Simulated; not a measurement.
# SnAu: debugging inputs, part 2 of 3

The task, for SnAu: alter the input in ways that users do by mistake, and trace each outcome to its cause.

DFT r2SCAN, scalar-relativistic, plane waves, PAW. The steps go on from the part before.

The input of step 2, to which the differences refer:

```yaml
crystal:
  lattice:
    - [4.3139984447, 0.0, 0.0]
    - [-2.1569992223, 3.736032245, 0.0]
    - [0.0, 0.0, 5.512]
  atoms:
    - { symbol: Sn, position: [0.3333333333, 0.6666666667, 0.25] }
    - { symbol: Sn, position: [0.6666666667, 0.3333333333, 0.75] }
    - { symbol: Au, position: [0.0, 0.0, 0.0] }
    - { symbol: Au, position: [0.0, 0.0, 0.5] }
basis:
  ecutwfc: 500
kpoints:
  mp_grid: { grid: [12, 12, 8] }
hamiltonian:
  xc: r2scan
scf:
  occupations: { method: gaussian, width: 0.1 }
output:
  forces: true
  stress: true
  eigenvalues: true
  populations: true
```

## (4) Trial 1, mended

The COD entry's cell or inner coordinates are ideal or old and differ from later refinements, so a difference from it is no clean test against experiment.

input.yaml reads:

```yaml
crystal:
  lattice:
    - [4.3139984447, 0.0, 0.0]
    - [-2.1569992223, 3.736032245, 0.0]
    - [0.0, 0.0, 5.512]
  atoms:
    - { symbol: Sn, position: [0.3869319927, 0.6675045921, 0.2709902732] }
    - { symbol: Sn, position: [0.6575055579, 0.334628863, 0.7966102136] }
    - { symbol: Au, position: [-0.029070367, -0.0190672348, 0.0382256866] }
    - { symbol: Au, position: [0.0153850556, 0.0154133726, 0.4724475761] }
basis:
  ecutwfc: 500
kpoints:
  mp_grid: { grid: [6, 6, 4] }
hamiltonian:
  xc: r2scan
scf:
  occupations: { method: gaussian, width: 0.1 }
output:
  forces: true
  stress: true
  eigenvalues: true
relax:
  adjacent_minimum: "off"
  f_tol: 0.005
  max_steps: 100
  cell: { stress_tol: 0.05 }
```

Run with:

```sh
$ dft run input.yaml --threads 1 --pin off --max-ram 2560MiB --backend cpu --events-out ev --progress --plain --runs-dir out
```

Output:

```text
Warning: RAYON_NUM_THREADS=1 ignored (pool sized by the plan → 1); use --threads N
Engine: dft, x86_64-unknown-linux-gnu
Pseudopotentials: kind: paw
Pseudopotential: Sn, paw, valence charge 14, recommended cutoff 500 eV (meta_gga), Sn.paw
Pseudopotential: Au, paw, valence charge 19, recommended cutoff 500 eV (meta_gga), Au.paw
Functional definition: r2SCAN
  parameter k0 = 0.174
  parameter k1 = 0.065
  parameter a1 = 4.9479
  exchange = r2scan_x(k0 = k0, k1 = k1, a1 = a1)
  correlation = r2scan_c
Crystal: 4 atoms, lattice volume = 88.838 Å³
Basis set: ecut = 500 eV, 2247 PW (Γ), exchange–correlation on 128×128×180 points (64 copies of the dense FFT grid, shifted against one another)
Bands: 40, of which v1, the nominal top of the filled ones, is band 33 counted from 1 (32 counted from 0)
Symmetry: 1 space group operations
Space group: P1 (ITA 1), of the structure as read, at distance tolerance 4.5e-5 Å
k-points: 76 of 144 (time reversal used)
Non-local potential: Sn, projectors of the file, l = 0: 2, l = 1: 2, l = 2: 2, l = 3: 2
Non-local potential: Au, projectors of the file, l = 0: 3, l = 1: 2, l = 2: 2, l = 3: 1
PAW form: soft (Blöchl's): semilocal exchange-correlation on the pseudo side does not see the compensation charge
PAW frozen core: Sn, regenerated for the run's functional (the file was generated under x = pbe(κ = 0.804, μ = 0.2195149727645171), c = pbe(β = 0.06672455060314922))
PAW frozen core: Au, regenerated for the run's functional (the file was generated under x = pbe(κ = 0.804, μ = 0.2195149727645171), c = pbe(β = 0.06672455060314922))
PAW one-centre angular grid: Sn, 590 points (default); XC on 249 of its mesh's 2787 points in the sphere
PAW one-centre angular grid: Au, 590 points (default); XC on 160 Gauss nodes
Initial density: superposition of atomic densities (neutral atoms: chi_scale 0, normalization atom), corrected by the library's trained network
Initial wavefunctions: pseudopotential atomic-orbital guess
Functional: x = r2scan, c = r2scan; τ floored in thin density (d = 2e-4 eV/Å³)
SCF iter   1: F=—  HF=-38403.530590 eV  |F-HF|=—  |Δ(HF+E_count)|=         —  Δρ=9.36e-3  dr2=9.41e-2  dr2_τ=3.75e-2  ethr=1.77e-3  ⟨swp⟩=7.1  Hψ=12776  notcnv=0  defer=14
preconditioner: auto → LDOS  [metal: Δε(μ)=0.005 eV  Ē_g=16.640 eV  σ=0.100 eV  W_gap=0.03  n_scr=22 (ndim 8)  ℏωp=27.9 eV  f_vac=0.023  D(μ)=1.98/eV (n_scr^D=8)  β→1.0]
SCF iter   2: F=—  HF=-38403.551341 eV  |F-HF|=—  |Δ(HF+E_count)|=   2.08e-2  Δρ=7.00e-3  dr2=3.75e-2  dr2_τ=8.94e-3  ethr=1.43e-4  ⟨swp⟩=2.0  Hψ=6371  notcnv=0  defer=140
SCF iter   3: F=—  HF=-38403.542182 eV  |F-HF|=—  |Δ(HF+E_count)|=   9.16e-3  Δρ=9.88e-4  dr2=1.41e-3  dr2_τ=6.76e-5  ethr=5.68e-5  ⟨swp⟩=2.0  Hψ=5408  notcnv=0  defer=140
SCF iter   4: F=—  HF=-38403.542188 eV  |F-HF|=—  |Δ(HF+E_count)|=   6.15e-6  Δρ=3.08e-4  dr2=1.26e-4  dr2_τ=9.54e-6  ethr=2.13e-6  ⟨swp⟩=2.0  Hψ=4031  notcnv=0  defer=140
SCF iter   5: F=—  HF=-38403.542178 eV  |F-HF|=—  |Δ(HF+E_count)|=   9.73e-6  Δρ=1.25e-4  dr2=1.96e-5  dr2_τ=1.94e-6  ethr=1.92e-7  ⟨swp⟩=2.0  Hψ=4807  notcnv=0  defer=140
SCF iter   6: F=—  HF=-38403.542176 eV  |F-HF|=—  |Δ(HF+E_count)|=   2.29e-6  Δρ=3.92e-5  dr2=1.55e-6  dr2_τ=1.19e-7  ethr=2.97e-8  ⟨swp⟩=2.0  Hψ=4803  notcnv=0  defer=140
SCF iter   7: F=—  HF=-38403.542176 eV  |F-HF|=—  |Δ(HF+E_count)|=   4.87e-7  Δρ=1.11e-5  dr2=1.95e-7  dr2_τ=9.89e-9  ethr=2.34e-9  ⟨swp⟩=2.0  Hψ=4805  notcnv=0  defer=140
SCF iter   8: F=-38403.542176 eV  HF=-38403.542176 eV  |F-HF|=2.44e-9  |Δ(HF+E_count)|=   1.02e-7  Δρ=2.99e-6  dr2=9.91e-9  dr2_τ=5.25e-10  ethr=1.52e-10  ⟨swp⟩=10.3  Hψ=13509  notcnv=0
SCF 1 converged in 8 iterations: F = -38403.542176 eV  dr2 = 9.91e-9
relax step   1: F+E_penalty+E_count = -38403.54217632 eV  Δ(F+E_penalty+E_count) = +0.000e0 eV  max|allowed force component| = 5.873e0 eV/Å  Δτ_max = 0.0000 Å  P = +12.236 GPa  Ω = 88.838 Å³  (8 SCF iters, dr2 threshold 1.00e-7 eV, accepted)
Crystal: 4 atoms, lattice volume = 92.037 Å³
Basis set: ecut = 500 eV, 2305 PW (Γ), exchange–correlation on 128×128×180 points (64 copies of the dense FFT grid, shifted against one another)
Initial density: handed on by an earlier stage of this run
Initial wavefunctions: those handed on with the density
iter 1 solved again at ethr=2.38e-4 eV; its pass at ethr=3.10e-3 eV (dr2=1.57e-1 eV) is discarded
SCF iter   1: F=—  HF=-38402.579927 eV  |F-HF|=—  |Δ(HF+E_count)|=         —  Δρ=1.36e-2  dr2=1.59e-1  dr2_τ=1.09e1  ethr=2.38e-4  ⟨swp⟩=1.2  Hψ=15363  notcnv=0
preconditioner: auto → LDOS  [metal: Δε(μ)=0.048 eV  Ē_g=16.278 eV  σ=0.100 eV  W_gap=0.27  n_scr=22 (ndim 8)  ℏωp=27.4 eV  f_vac=0.028  D(μ)=1.26/eV (n_scr^D=2)  β→1.0]
SCF iter   2: F=—  HF=-38404.802889 eV  |F-HF|=—  |Δ(HF+E_count)|=    2.22e0  Δρ=1.45e-2  dr2=2.09e-1  dr2_τ=1.71e-2  ethr=2.38e-4  ⟨swp⟩=3.1  Hψ=6657  notcnv=0  defer=1
SCF iter   3: F=—  HF=-38404.735585 eV  |F-HF|=—  |Δ(HF+E_count)|=   6.73e-2  Δρ=4.13e-3  dr2=1.26e-2  dr2_τ=7.15e-4  ethr=2.38e-4  ⟨swp⟩=2.0  Hψ=5905  notcnv=0  defer=136
SCF iter   4: F=—  HF=-38404.735320 eV  |F-HF|=—  |Δ(HF+E_count)|=   2.65e-4  Δρ=1.86e-3  dr2=7.77e-3  dr2_τ=2.93e-4  ethr=1.91e-5  ⟨swp⟩=2.0  Hψ=5373  notcnv=0  defer=139
SCF iter   5: F=—  HF=-38404.733179 eV  |F-HF|=—  |Δ(HF+E_count)|=   2.14e-3  Δρ=4.39e-4  dr2=2.76e-4  dr2_τ=3.88e-5  ethr=1.18e-5  ⟨swp⟩=2.0  Hψ=4036  notcnv=0  defer=139
SCF iter   6: F=—  HF=-38404.733136 eV  |F-HF|=—  |Δ(HF+E_count)|=   4.26e-5  Δρ=9.95e-5  dr2=9.15e-6  dr2_τ=1.20e-6  ethr=4.18e-7  ⟨swp⟩=2.0  Hψ=4831  notcnv=0  defer=139
SCF iter   7: F=—  HF=-38404.733140 eV  |F-HF|=—  |Δ(HF+E_count)|=   3.49e-6  Δρ=3.11e-5  dr2=6.71e-7  dr2_τ=3.68e-8  ethr=1.39e-8  ⟨swp⟩=2.0  Hψ=4241  notcnv=0  defer=139
SCF iter   8: F=-38404.733140 eV  HF=-38404.733140 eV  |F-HF|=1.61e-8  |Δ(HF+E_count)|=   5.84e-7  Δρ=8.83e-6  dr2=7.97e-8  dr2_τ=4.37e-9  ethr=6.06e-10  ⟨swp⟩=10.2  Hψ=13545  notcnv=0
SCF 2 converged in 8 iterations: F = -38404.733140 eV  dr2 = 7.97e-8
relax step   2: F+E_penalty+E_count = -38404.73314042 eV  Δ(F+E_penalty+E_count) = -1.191e0 eV  max|allowed force component| = 5.020e-1 eV/Å  Δτ_max = 0.1948 Å  P = +0.736 GPa  Ω = 92.037 Å³  energy of the carried Pulay correction = -7.329e-4 eV  (8 SCF iters, dr2 threshold 4.00e-7 eV, accepted)
Crystal: 4 atoms, lattice volume = 91.608 Å³
Basis set: ecut = 500 eV, 2283 PW (Γ), exchange–correlation on 128×128×180 points (64 copies of the dense FFT grid, shifted against one another)
iter 1 solved again at ethr=1.26e-4 eV; its pass at ethr=3.10e-3 eV (dr2=8.31e-2 eV) is discarded
SCF iter   1: F=—  HF=-38403.689653 eV  |F-HF|=—  |Δ(HF+E_count)|=         —  Δρ=9.86e-3  dr2=8.30e-2  dr2_τ=3.14e0  ethr=1.26e-4  ⟨swp⟩=1.4  Hψ=16038  notcnv=0
preconditioner: auto → LDOS  [metal: Δε(μ)=0.012 eV  Ē_g=16.322 eV  σ=0.100 eV  W_gap=0.07  n_scr=22 (ndim 8)  ℏωp=27.4 eV  f_vac=0.026  D(μ)=1.03/eV (n_scr^D=2)  β→1.0]
SCF iter   2: F=—  HF=-38404.853933 eV  |F-HF|=—  |Δ(HF+E_count)|=    1.16e0  Δρ=9.98e-3  dr2=1.22e-1  dr2_τ=4.24e-3  ethr=1.26e-4  ⟨swp⟩=3.0  Hψ=6701  notcnv=0
SCF iter   3: F=—  HF=-38404.813515 eV  |F-HF|=—  |Δ(HF+E_count)|=   4.04e-2  Δρ=3.52e-3  dr2=9.67e-3  dr2_τ=2.52e-4  ethr=1.26e-4  ⟨swp⟩=2.0  Hψ=5482  notcnv=0  defer=13
SCF iter   4: F=—  HF=-38404.813688 eV  |F-HF|=—  |Δ(HF+E_count)|=   1.73e-4  Δρ=1.43e-3  dr2=2.44e-3  dr2_τ=2.02e-4  ethr=1.46e-5  ⟨swp⟩=2.0  Hψ=4933  notcnv=0  defer=13
SCF iter   5: F=—  HF=-38404.812958 eV  |F-HF|=—  |Δ(HF+E_count)|=   7.31e-4  Δρ=3.42e-4  dr2=1.06e-4  dr2_τ=2.29e-5  ethr=3.69e-6  ⟨swp⟩=2.0  Hψ=4195  notcnv=0  defer=13
SCF iter   6: F=—  HF=-38404.812929 eV  |F-HF|=—  |Δ(HF+E_count)|=   2.81e-5  Δρ=1.04e-4  dr2=1.07e-5  dr2_τ=1.74e-6  ethr=1.61e-7  ⟨swp⟩=2.0  Hψ=5195  notcnv=0  defer=13
SCF iter   7: F=—  HF=-38404.812931 eV  |F-HF|=—  |Δ(HF+E_count)|=   1.80e-6  Δρ=4.15e-5  dr2=1.87e-6  dr2_τ=5.78e-8  ethr=1.62e-8  ⟨swp⟩=2.0  Hψ=4135  notcnv=0  defer=13
SCF iter   8: F=-38404.812931 eV  HF=-38404.812931 eV  |F-HF|=3.71e-8  |Δ(HF+E_count)|=   1.57e-7  Δρ=7.39e-6  dr2=4.66e-8  dr2_τ=4.82e-9  ethr=6.06e-10  ⟨swp⟩=7.2  Hψ=14383  notcnv=0
SCF 3 converged in 8 iterations: F = -38404.812931 eV  dr2 = 4.66e-8
relax step   3: F+E_penalty+E_count = -38404.81293116 eV  Δ(F+E_penalty+E_count) = -7.979e-2 eV  max|allowed force component| = 1.230e-2 eV/Å  Δτ_max = 0.1043 Å  P = +0.234 GPa  Ω = 91.608 Å³  energy of the carried Pulay correction = -6.360e-4 eV  (8 SCF iters, dr2 threshold 4.00e-7 eV, accepted)
Crystal: 4 atoms, lattice volume = 91.871 Å³
Basis set: ecut = 500 eV, 2271 PW (Γ), exchange–correlation on 128×128×180 points (64 copies of the dense FFT grid, shifted against one another)
iter 1 solved again at ethr=2.11e-6 eV; its pass at ethr=3.10e-3 eV (dr2=1.39e-3 eV) is discarded
SCF iter   1: F=—  HF=-38404.795177 eV  |F-HF|=—  |Δ(HF+E_count)|=         —  Δρ=1.26e-3  dr2=1.49e-3  dr2_τ=2.55e-2  ethr=2.11e-6  ⟨swp⟩=2.7  Hψ=16379  notcnv=0
preconditioner: auto → LDOS  [insulator: Δε(μ)=0.137 eV  Ē_g=16.287 eV  σ=0.100 eV  W_gap=0.62  n_scr=22 (ndim 8)  ℏωp=27.4 eV  f_vac=0.027  D(μ)=0.84/eV (n_scr^D=2)  ε∞_Penn≈3.8  β→1.0]
SCF iter   2: F=—  HF=-38404.815074 eV  |F-HF|=—  |Δ(HF+E_count)|=   1.99e-2  Δρ=1.42e-3  dr2=2.58e-3  dr2_τ=1.18e-4  ethr=2.11e-6  ⟨swp⟩=2.9  Hψ=6234  notcnv=0
SCF iter   3: F=—  HF=-38404.814305 eV  |F-HF|=—  |Δ(HF+E_count)|=   7.70e-4  Δρ=5.08e-4  dr2=2.65e-4  dr2_τ=3.39e-6  ethr=2.11e-6  ⟨swp⟩=2.0  Hψ=4940  notcnv=0
SCF iter   4: F=—  HF=-38404.814300 eV  |F-HF|=—  |Δ(HF+E_count)|=   4.32e-6  Δρ=1.83e-4  dr2=4.17e-5  dr2_τ=4.82e-6  ethr=4.01e-7  ⟨swp⟩=2.0  Hψ=4942  notcnv=0
SCF iter   5: F=—  HF=-38404.814290 eV  |F-HF|=—  |Δ(HF+E_count)|=   1.07e-5  Δρ=7.24e-5  dr2=4.11e-6  dr2_τ=6.43e-7  ethr=6.32e-8  ⟨swp⟩=2.5  Hψ=4876  notcnv=0
SCF iter   6: F=-38404.814289 eV  HF=-38404.814289 eV  |F-HF|=3.56e-8  |Δ(HF+E_count)|=   7.29e-7  Δρ=1.09e-5  dr2=6.40e-8  dr2_τ=1.34e-8  ethr=6.06e-10  ⟨swp⟩=4.5  Hψ=13187  notcnv=0
SCF 4 converged in 6 iterations: F = -38404.814289 eV  dr2 = 6.40e-8
relax step   4: F+E_penalty+E_count = -38404.81428890 eV  Δ(F+E_penalty+E_count) = -1.358e-3 eV  max|allowed force component| = 1.972e-3 eV/Å  Δτ_max = 0.0138 Å  P = -0.028 GPa  Ω = 91.871 Å³  energy of the carried Pulay correction = -6.954e-4 eV  (6 SCF iters, dr2 threshold 4.00e-7 eV, accepted)
Crystal: 4 atoms, lattice volume = 91.812 Å³
iter 1 solved again at ethr=7.02e-8 eV; its pass at ethr=3.10e-3 eV (dr2=4.64e-5 eV) is discarded
SCF iter   1: F=—  HF=-38404.813670 eV  |F-HF|=—  |Δ(HF+E_count)|=         —  Δρ=1.82e-4  dr2=2.43e-5  dr2_τ=6.27e-4  ethr=7.02e-8  ⟨swp⟩=3.0  Hψ=14649  notcnv=0
preconditioner: auto → LDOS  [insulator: Δε(μ)=0.136 eV  Ē_g=16.291 eV  σ=0.100 eV  W_gap=0.57  n_scr=22 (ndim 8)  ℏωp=27.4 eV  f_vac=0.026  D(μ)=0.71/eV (n_scr^D=2)  ε∞_Penn≈3.8  β→1.0]
SCF iter   2: F=—  HF=-38404.814358 eV  |F-HF|=—  |Δ(HF+E_count)|=   6.88e-4  Δρ=1.95e-4  dr2=4.62e-5  dr2_τ=3.82e-6  ethr=3.69e-8  ⟨swp⟩=2.5  Hψ=5723  notcnv=0
SCF iter   3: F=—  HF=-38404.814347 eV  |F-HF|=—  |Δ(HF+E_count)|=   1.13e-5  Δρ=5.95e-5  dr2=2.13e-6  dr2_τ=1.29e-7  ethr=3.69e-8  ⟨swp⟩=3.0  Hψ=5631  notcnv=0
SCF iter   4: F=—  HF=-38404.814345 eV  |F-HF|=—  |Δ(HF+E_count)|=   2.00e-6  Δρ=1.92e-5  dr2=2.72e-7  dr2_τ=3.20e-8  ethr=3.23e-9  ⟨swp⟩=2.1  Hψ=4220  notcnv=0
SCF iter   5: F=—  HF=-38404.814345 eV  |F-HF|=—  |Δ(HF+E_count)|=   7.03e-8  Δρ=7.32e-6  dr2=5.91e-8  dr2_τ=3.91e-9  ethr=4.13e-10  ⟨swp⟩=2.0  Hψ=5291  notcnv=0
SCF iter   6: F=-38404.814345 eV  HF=-38404.814345 eV  |F-HF|=2.18e-11  |Δ(HF+E_count)|=   2.11e-8  Δρ=1.05e-6  dr2=9.37e-10  dr2_τ=1.39e-10  ethr=2.69e-11  ⟨swp⟩=4.9  Hψ=10429  notcnv=0
SCF 5 converged in 6 iterations: F = -38404.814345 eV  dr2 = 9.37e-10
relax step   5: F+E_penalty+E_count = -38404.81434480 eV  Δ(F+E_penalty+E_count) = -5.590e-5 eV  max|allowed force component| = 8.736e-5 eV/Å  Δτ_max = 0.0007 Å  P = +0.019 GPa  Ω = 91.812 Å³  energy of the carried Pulay correction = -6.821e-4 eV  (6 SCF iters, dr2 threshold 1.77e-8 eV, accepted)
Initial wavefunctions: pseudopotential atomic-orbital guess (no wavefunctions were taken with the density)
iter 1 solved again at ethr=5.58e-8 eV; its pass at ethr=3.10e-3 eV (dr2=3.69e-5 eV) is discarded
SCF iter   1: F=—  HF=-38404.807928 eV  |F-HF|=—  |Δ(HF+E_count)|=         —  Δρ=9.68e-4  dr2=1.60e-5  dr2_τ=4.74e-6  ethr=5.58e-8  ⟨swp⟩=4.5  Hψ=21508  notcnv=0
preconditioner: auto → LDOS  [insulator: Δε(μ)=0.135 eV  Ē_g=16.291 eV  σ=0.100 eV  W_gap=0.56  n_scr=22 (ndim 8)  ℏωp=27.4 eV  f_vac=0.026  D(μ)=0.70/eV (n_scr^D=2)  ε∞_Penn≈3.8  β→1.0]
SCF iter   2: F=—  HF=-38404.815100 eV  |F-HF|=—  |Δ(HF+E_count)|=   7.17e-3  Δρ=2.49e-5  dr2=2.36e-7  dr2_τ=4.40e-8  ethr=2.42e-8  ⟨swp⟩=2.0  Hψ=5401  notcnv=0
SCF iter   3: F=—  HF=-38404.815105 eV  |F-HF|=—  |Δ(HF+E_count)|=   5.04e-6  Δρ=9.10e-6  dr2=5.81e-8  dr2_τ=6.29e-9  ethr=3.57e-10  ⟨swp⟩=2.0  Hψ=5402  notcnv=0
SCF iter   4: F=—  HF=-38404.815105 eV  |F-HF|=—  |Δ(HF+E_count)|=   1.74e-8  Δρ=5.18e-6  dr2=3.09e-8  dr2_τ=4.18e-9  ethr=8.81e-11  ⟨swp⟩=2.0  Hψ=5494  notcnv=0
SCF iter   5: F=—  HF=-38404.815105 eV  |F-HF|=—  |Δ(HF+E_count)|=   2.87e-9  Δρ=1.84e-6  dr2=2.99e-9  dr2_τ=5.61e-11  ethr=4.69e-11  ⟨swp⟩=2.0  Hψ=3950  notcnv=0
SCF iter   6: F=—  HF=-38404.815105 eV  |F-HF|=—  |Δ(HF+E_count)|=  2.55e-10  Δρ=6.17e-7  dr2=3.46e-10  dr2_τ=8.65e-12  ethr=4.54e-12  ⟨swp⟩=2.0  Hψ=4939  notcnv=0
SCF iter   7: F=-38404.815105 eV  HF=-38404.815105 eV  |F-HF|=7.28e-12  |Δ(HF+E_count)|=    0.00e0  Δρ=9.86e-8  dr2=8.60e-12  dr2_τ=4.40e-13  ethr=1.00e-12  ⟨swp⟩=4.0  Hψ=12361  notcnv=0
SCF 6 converged in 7 iterations: F = -38404.815105 eV  dr2 = 8.60e-12
relax step   6: F+E_penalty+E_count = -38404.81510510 eV  Δ(F+E_penalty+E_count) = -7.603e-4 eV  max|allowed force component| = 9.069e-5 eV/Å  Δτ_max = 0.0000 Å  P = +0.024 GPa  Ω = 91.812 Å³  stress off target by 4.02e-2 GPa  SCF on the basis re-selected at this cell (its energy is not comparable with the rows above)  (7 SCF iters)
basis re-selected at this cell: Δ(F+E_penalty+E_count) = -7.603e-4 eV, ΔP = +0.005 GPa vs the last step (what re-selecting the basis moved, of the pressure what is left beyond the Pulay correction that the steps carried, after the strain that the cell walked since its last selection, with what the two solves' SCF thresholds leave and, on support functions, any second-order correction that the steps lacked; it is no measure of the basis error at this ecutwfc). This SCF's stress stands 4.02e-2 GPa from its target on what of the cell is left free (relax.cell.stress_tol is 5.00e-2 GPa) and its largest allowed force component is 9.07e-5 eV/Å (relax.f_tol is 5.00e-3 eV/Å): within both
SCF converged after 7 iterations
Free energy (F): -38404.815105 eV
Harris-Foulkes:  -38404.815105 eV  (|F-HF|=7.28e-12)
Internal energy: -38404.811605 eV  (E = F + TS)
E sigma→0 (E₀):  -38404.813355 eV
Entropy (-TS):   -0.003501 eV (-0.875 meV/atom)
Fermi energy:    14.009064 eV
--- Per-component energies (eV) ---
  E_band       = -824.943431
  E_kinetic    = 1582.524534
  E_local      = -6363.335539  (includes V_loc(G=0)·N_el)
  E_nonlocal   = 82.144476
  E_hartree    = 3060.372761
  E_xc         = -1186.277817
  E_vxc        = -825.122268  (∫ρ·V_xc dr)
  E_paw        = -27780.402585  (= ΣΔE_a)
  E_vpaw       = -1478.045113  (= ΣTr[D̂ρ^β])
  E_aug_tail   = 0.001553  (compensation charges beyond the density's cutoff)
  E_vtau       = 56.143655  (kinetic-family band-sum trace: ∫τ·v_τ [+ j·A + Jᵃ·Aᵃ] dr)
  E_ewald      = -7800.956980
  E_core_change = 1.117992  (= ΣΔE_core)
  E_smearing   = -0.003501  (= −TS)
  E_closure    = -0.000000  (closes the sum)
  Σ components = -38404.815105   (vs F -38404.815105, Δ=0.00e0)
--- Forces (eV/Å), atoms counted from 1 ---
  atom   1  Sn    -0.00000150    -0.00004433    -0.00001475
  atom   2  Sn    -0.00004049     0.00001594     0.00000857
  atom   3  Au    -0.00004853    -0.00004102     0.00000412
  atom   4  Au     0.00009074     0.00006966     0.00000210
  max |Σ_I F_I| component: 2.52e-7 eV/Å
--- Stress (GPa, compression-positive) ---
        0.040166       0.000256      -0.000273
        0.000256       0.038701      -0.000111
       -0.000273      -0.000111      -0.006421
  P = ⅓ Tr σ = 0.0241 GPa (0.241 kbar)
--- Band table (eV; the first three rows and the last of 76) ---
  k-point 0: bands = ["-94.5213", "-94.5155", "-45.4464", "-45.3572", "-45.3572", "-45.3435", "-45.3435", "-45.2944", "-8.4111", "-8.4111", "-8.4012", "-8.4012", "-8.3942", "-8.3942", "-8.3683", "-8.3564", "-8.3510", "-8.3510", "2.7284", "7.2410", "7.2450", "7.4719", "7.5739", "7.5740", "8.4113", "8.4113", "8.9936", "8.9937", "9.8880", "9.8880", "12.7105", "14.9907", "14.9912", "17.3418", "17.3518", "17.5423", "17.5423", "18.1890", "20.2243", "20.2244"]
  k-point 1: bands = ["-94.5205", "-94.5164", "-45.4244", "-45.3552", "-45.3552", "-45.3456", "-45.3455", "-45.3168", "-8.4099", "-8.4099", "-8.4027", "-8.4027", "-8.3877", "-8.3877", "-8.3663", "-8.3579", "-8.3573", "-8.3573", "3.0676", "5.5411", "7.5956", "7.7796", "7.7796", "8.5475", "8.5475", "8.7675", "8.8076", "8.8076", "9.5238", "9.5239", "12.6940", "15.5645", "15.5649", "16.0825", "17.3812", "17.3812", "18.0030", "18.6051", "20.0822", "20.0823"]
  k-point 2: bands = ["-94.5184", "-94.5184", "-45.3708", "-45.3708", "-45.3504", "-45.3504", "-45.3504", "-45.3504", "-8.4065", "-8.4065", "-8.4065", "-8.4065", "-8.3725", "-8.3725", "-8.3725", "-8.3725", "-8.3619", "-8.3619", "4.0425", "4.0425", "8.3020", "8.3020", "8.3020", "8.3021", "8.4591", "8.4591", "8.9347", "8.9347", "8.9348", "8.9348", "14.0292", "14.0292", "16.6738", "16.6738", "16.6740", "16.6741", "18.9969", "18.9969", "20.0985", "20.0986"]
  k-point 75: bands = ["-94.5184", "-94.5184", "-45.3707", "-45.3707", "-45.3511", "-45.3511", "-45.3506", "-45.3506", "-8.4016", "-8.4016", "-8.3955", "-8.3955", "-8.3923", "-8.3923", "-8.3679", "-8.3679", "-8.3448", "-8.3448", "5.4564", "5.4564", "7.7222", "7.7222", "8.3688", "8.3688", "8.5609", "8.5609", "9.1327", "9.1327", "9.3525", "9.3526", "9.9139", "9.9139", "14.6011", "14.6011", "15.8262", "15.8262", "18.7073", "18.7074", "21.6652", "21.6652"]
--- Relaxed structure (5 steps of the walk, 5 accepted, 1 SCFs on fresh bases) ---
  F+E_penalty+E_count = -38404.81510510 eV   max|allowed force component| = 9.069e-5 eV/Å   (the final SCF, on the basis selected at the relaxed cell)
  cell:  # Å, volume = 91.8120 Å³
    - [4.321879392520021, -3.398422035442188e-5, 1.4124603948289805e-5]
    - [-2.160969127408074, 3.742981382013701, -2.0892716489939154e-6]
    - [1.8047020174201175e-5, 7.3370199596149056e-6, 5.675594149816408]
  atoms:
    - { symbol: Sn, position: [0.3410132552663558, 0.6662796637947281, 0.2695689350487168] }
    - { symbol: Sn, position: [0.6743643145460225, 0.33296094759375233, 0.7695681820370187] }
    - { symbol: Au, position: [0.007699207588636738, -0.0003730365072065843, 0.019568300124201313] }
    - { symbol: Au, position: [0.007675461798985226, -0.00038798198127352893, 0.5195683322900635] }
```

It took 5.7 min on 1 thread of Intel Xeon Platinum 8259CL at 2.50GHz (Skylake/Cascade Lake), shared host; peak memory 0.72 GiB.

Step by step:

```
step  energy from step 1 (eV/cell)  largest force component (eV/Å)  pressure (GPa)  volume (Å³)
   1                        0.0000                          5.8734           12.24        88.84
   2                       -1.1910                          0.5020            0.74        92.04
   3                       -1.2708                          0.0123            0.23        91.61
   4                       -1.2721                          0.0020           -0.03        91.87
   5                       -1.2722                          0.0001            0.02        91.81
   6                       -1.2729                          0.0001            0.02        91.81
```

Step 1 is the start. Step 6 repeats the geometry before it on a plane-wave basis chosen anew for that cell, so its energy need not be comparable with the rows above.

|  | before | after | change |
| --- | --- | --- | --- |
| a (Å) | 4.314 | 4.322 | +0.2 % |
| b (Å) | 4.314 | 4.322 | +0.2 % |
| c (Å) | 5.512 | 5.676 | +3.0 % |
| volume (Å³/atom) | 22.21 | 22.95 | +3.3 % |
| shortest distance (Å) | 2.400 | 2.838 | +18.3 % |
| space group (0.01 Å) | P1 | P6_3/mmc | changed |

Result: -9601.2033 eV/atom at zero smearing, volume 22.95 Å³/atom and no gap on the mesh.

[end of part 2 of 3]
